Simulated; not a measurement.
# Ca2Sb: one candidate structure, part 2 of 2

Aim: relax Ca2Sb from this start, structure listed in a database for this formula (I4/mmm, No. 139), and see where it ends.

DFT PBE, scalar-relativistic, plane waves, PAW. The steps go on from the part before.

**4. Changing settings: ecutwfc 250 eV, xc_grid 1**

Input file input.yaml:

```yaml
crystal:
  lattice:
    - [-2.3892500457, 2.3892500457, 8.369722286]
    - [2.3892500457, -2.3892500457, 8.369722286]
    - [2.3892500457, 2.3892500457, -8.369722286]
  atoms:
    - { symbol: Ca, position: [0.1751297288, 0.1751297288, 0.0] }
    - { symbol: Ca, position: [0.0, 0.5, 0.5] }
    - { symbol: Ca, position: [0.8248702712, 0.8248702712, 0.0] }
    - { symbol: Ca, position: [0.5, 0.0, 0.5] }
    - { symbol: Sb, position: [0.3644104062, 0.3644104062, 0.0] }
    - { symbol: Sb, position: [0.6355895938, 0.6355895938, 0.0] }
basis:
  ecutwfc: "250 eV"
  xc_grid: 1
kpoints:
  mp_grid: { grid: [12, 12, 12] }
hamiltonian:
  xc: pbe
scf:
  occupations: { method: gaussian, width: 0.1 }
output:
  forces: true
  eigenvalues: true
  stress: true
```

The run is started by

```
$ dft run input.yaml --threads 1 --pin off --max-ram 2560MiB --backend cpu --events-out ev --progress --plain --runs-dir out
```

The program printed (excerpt; [...] marks lines left out):

```text
Warning: basis.ecutwfc = 250 eV is below the records' recommended 420 eV, and the density's cutoff is lower with it unless basis.ecutrho_ratio is high enough to keep the records' density cutoff: compare with a run at a higher cutoff
Warning: RAYON_NUM_THREADS=1 ignored (pool sized by the plan → 1); use --threads N
[...]
Pseudopotentials: kind: paw
Pseudopotential: Ca, paw, valence charge 10, recommended cutoff 420 eV (normal), Ca.paw
Pseudopotential: Sb, paw, valence charge 15, recommended cutoff 420 eV (normal), Sb.paw
Functional definition: PBE
[...]
Crystal: 6 atoms, lattice volume = 191.115 Å³
Basis set: ecut = 250 eV, 1729 PW (Γ), FFT grids on a1+a3, a2+a3, a3
Bands: 42, of which v1, the nominal top of the filled ones, is band 35 counted from 1 (34 counted from 0)
Symmetry: 16 space group operations
Space group: I4/mmm (ITA 139), of the structure as read, at distance tolerance 5.8e-5 Å
k-points: 163 of 1728
[...]
SCF iter   1: F=—  HF=-20238.762798 eV  |F-HF|=—  |Δ(HF+E_count)|=         —  Δρ=1.08e-2  dr2=1.27e-1  ethr=1.77e-3  ⟨swp⟩=11.6  Hψ=33823  notcnv=0
[...]
SCF iter   8: F=-20238.712420 eV  HF=-20238.712420 eV  |F-HF|=1.64e-9  |Δ(HF+E_count)|=   8.58e-8  Δρ=2.92e-6  dr2=3.31e-8  ethr=1.43e-10  ⟨swp⟩=12.1  Hψ=28173  notcnv=0
[...]
SCF converged after 8 iterations
Free energy (F): -20238.712420 eV
[...]
E sigma→0 (E₀):  -20238.709488 eV
Entropy (-TS):   -0.005863 eV (-0.977 meV/atom)
Fermi energy:    7.717154 eV
[...]
--- Forces (eV/Å), atoms counted from 1 ---
  atom   1  Ca     0.00000000     0.00000000     0.03414151
  atom   2  Ca     0.00000000     0.00000000    -0.00000000
  atom   3  Ca    -0.00000000     0.00000000    -0.03414151
  atom   4  Ca     0.00000000     0.00000000    -0.00000000
  atom   5  Sb     0.00000000     0.00000000     0.01063709
  atom   6  Sb    -0.00000000    -0.00000000    -0.01063709
[...]
--- Stress (GPa, compression-positive) ---
        0.173686       0.000000       0.000000
        0.000000       0.173686       0.000000
        0.000000       0.000000      -0.048643
  P = ⅓ Tr σ = 0.0996 GPa (0.996 kbar)
--- Band table (eV; the first three rows and the last of 163) ---
[...]
```

Wall time 41 s (1 thread of AMD EPYC 7R43 (Zen 3), shared host); peak memory 0.67 GiB.

| run | ending | energy change | pressure (GPa) | gap (eV) | force (eV/Å) | cycles | time |
| --- | --- | --- | --- | --- | --- | --- | --- |
| step 3 | converged | 0 | 0.0 | 0.00 | 0.00 | - | 6.4 min |
| variant | converged | +511.2 meV/atom | 0.1 | 0.00 | 0.03 | 8 | 41 s |

Changing the cutoff and numerical grids moves the energy by +511.2 meV/atom, and the largest force goes from 0.00 to 0.03 eV/Å. The log warns that the cutoff is under what these potentials recommend, so the shift holds truncation error. These settings are too coarse to quote as the system's properties.

**5. Results**

This closing draws on all 2 parts. Changes of volume or cell count from the first structure of part 1.

Formation energies count from the elements, computed with the same settings in runs not shown here.

```
                          quantity                                                                       value
               cell (conventional)  a = 4.779 Å, b = 4.779 Å, c = 16.739 Å, α = 90.00°, β = 90.00°, γ = 90.00°
                       space group                                                            I4/mmm (No. 139)
                            volume                                                               31.85 Å³/atom
                   gap on the mesh                                                                none (metal)
formation energy from the elements                                                              -0.893 eV/atom
```

What this shows: The space group stayed I4/mmm, and from the first guess the volume went from 31.65 to 31.85 Å³/atom. With -0.89 eV/atom it lies under the elements, which doesn't yet make it stable against other compounds of them. Spin-orbit coupling is left out for Sb.
